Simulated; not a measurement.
Geometry optimisation, DFT LDA, scalar-relativistic, plane waves, PAW.

input.yaml

```yaml
crystal:
  lattice:
    - [5.71184, 0.0, 0.0]
    - [-2.85592, 4.946599, 0.0]
    - [0.0, 0.0, 20.007225]
  atoms:
    - { symbol: W, position: [0.0, 0.0, 0.0499819] }
    - { symbol: C, position: [0.3333333, 0.1666667, 0.1200289] }
    - { symbol: W, position: [0.0, 0.0, 0.1900758] }
    - { symbol: C, position: [0.3333333, 0.1666667, 0.2601228] }
    - { symbol: W, position: [0.0, 0.0, 0.3301697] }
    - { symbol: C, position: [0.3333333, 0.1666667, 0.4002167] }
    - { symbol: W, position: [0.0, 0.5, 0.0499819] }
    - { symbol: C, position: [0.3333333, 0.6666667, 0.1200289] }
    - { symbol: W, position: [0.0, 0.5, 0.1900758] }
    - { symbol: C, position: [0.3333333, 0.6666667, 0.2601228] }
    - { symbol: W, position: [0.0, 0.5, 0.3301697] }
    - { symbol: C, position: [0.3333333, 0.6666667, 0.4002167] }
    - { symbol: W, position: [0.5, 0.0, 0.0499819] }
    - { symbol: C, position: [0.8333333, 0.1666667, 0.1200289] }
    - { symbol: W, position: [0.5, 0.0, 0.1900758] }
    - { symbol: C, position: [0.8333333, 0.1666667, 0.2601228] }
    - { symbol: W, position: [0.5, 0.0, 0.3301697] }
    - { symbol: C, position: [0.8333333, 0.1666667, 0.4002167] }
    - { symbol: W, position: [0.5, 0.5, 0.0499819] }
    - { symbol: C, position: [0.8333333, 0.6666667, 0.1200289] }
    - { symbol: W, position: [0.5, 0.5, 0.1900758] }
    - { symbol: C, position: [0.8333333, 0.6666667, 0.2601228] }
    - { symbol: W, position: [0.5, 0.5, 0.3301697] }
    - { symbol: C, position: [0.8333333, 0.6666667, 0.4002167] }
    - { symbol: Cl, position: [0.495123, 0.5273086, 0.521173] }
    - { symbol: H, position: [0.7150501, 0.5486054, 0.5436649] }
basis:
  ecutwfc: 420.0
kpoints:
  mp_grid: { grid: [3, 3, 1] }
hamiltonian:
  xc: lda
  pseudopotentials: { kind: paw, paw: { folder: soft_1 } }
scf:
  occupations: { method: fermi_dirac, width: 0.05 }
  lower_state_search: "off"
relax:
  f_tol: 0.08
  max_steps: 25
  adjacent_minimum: "off"
  constraints: [{ sites: [0, 1, 6, 7, 12, 13, 18, 19] }]
```

Run as:

```bash
$ dft run input.yaml --threads 4 --pin off --max-ram 10240MiB --backend cpu --events-out ev --progress --plain --runs-dir out
```

Task: Where does it end, and by what steps?

Result: It did not converge within its limit. The force dipped under the threshold on the way, but the program's further checks kept it going. Limits of this set-up: coarse k mesh, thin slab, slab without dipole correction, no dispersion correction for a molecule that may bind weakly, PAW files made for another functional, a typed lattice constant that wasn't relaxed here. After 25 steps the energy has fallen by 5.812 eV; H26 moved furthest, 1.95 Å. Parted: Cl25–H26 (1.28 → 2.47 Å). Joined: C12–Cl25 (2.84 → 1.69 Å), C24–H26 (2.95 → 1.19 Å).

```tsv
step	energy less start (eV)	largest force component (eV/Å)	accepted
0	0.0000	6.093	yes
1	-3.5685	0.665	yes
2	-3.6454	0.309	yes
3	-3.6427	1.002	no
4	-3.6600	0.126	yes
5	-3.6663	0.244	yes
6	-3.6753	0.449	yes
7	-3.6913	0.523	yes
8	-3.7164	0.321	yes
9	-3.7435	0.205	yes
10	-3.7711	0.208	yes
11	-3.7994	0.156	yes
12	-3.8229	0.054	yes
13	-3.8229	0.054	yes
14	-3.8366	0.107	yes
15	-3.8503	0.138	yes
16	-3.8696	0.188	yes
17	-3.8915	0.191	yes
18	-3.9195	0.206	yes
19	-3.9663	0.412	yes
20	-4.1267	1.046	yes
21	-4.5646	2.147	yes
22	-5.2175	1.720	yes
23	-5.5883	1.224	yes
24	-5.7995	0.817	yes
25	-5.8125	1.969	yes
```

```xyz
26
Lattice="5.7118 0.0000 0.0000 -2.8559 4.9466 0.0000 0.0000 0.0000 20.0072" Properties=species:S:1:pos:R:3
W 0.000 0.000 1.000
C 1.428 0.824 2.401
W 0.001 -0.001 3.817
C 1.429 0.813 5.170
W -0.008 0.005 6.696
C 1.445 0.881 7.786
W -1.428 2.473 1.000
C 0.000 3.298 2.401
W -1.425 2.473 3.819
C -0.002 3.303 5.188
W -1.448 2.493 6.662
C 0.022 3.266 7.923
W 2.856 0.000 1.000
C 4.284 0.824 2.401
W 2.860 -0.002 3.814
C 4.277 0.823 5.182
W 2.852 0.007 6.692
C 4.293 0.894 7.789
W 1.428 2.473 1.000
C 2.856 3.298 2.401
W 1.429 2.472 3.813
C 2.849 3.299 5.185
W 1.427 2.469 6.635
C 2.857 3.280 7.891
Cl 0.131 3.300 9.606
H 2.529 3.345 9.031
```

Run time: 4.6 min on 4 threads of Arm Neoverse V1, with other jobs on the host, peak memory 1.6 GiB.
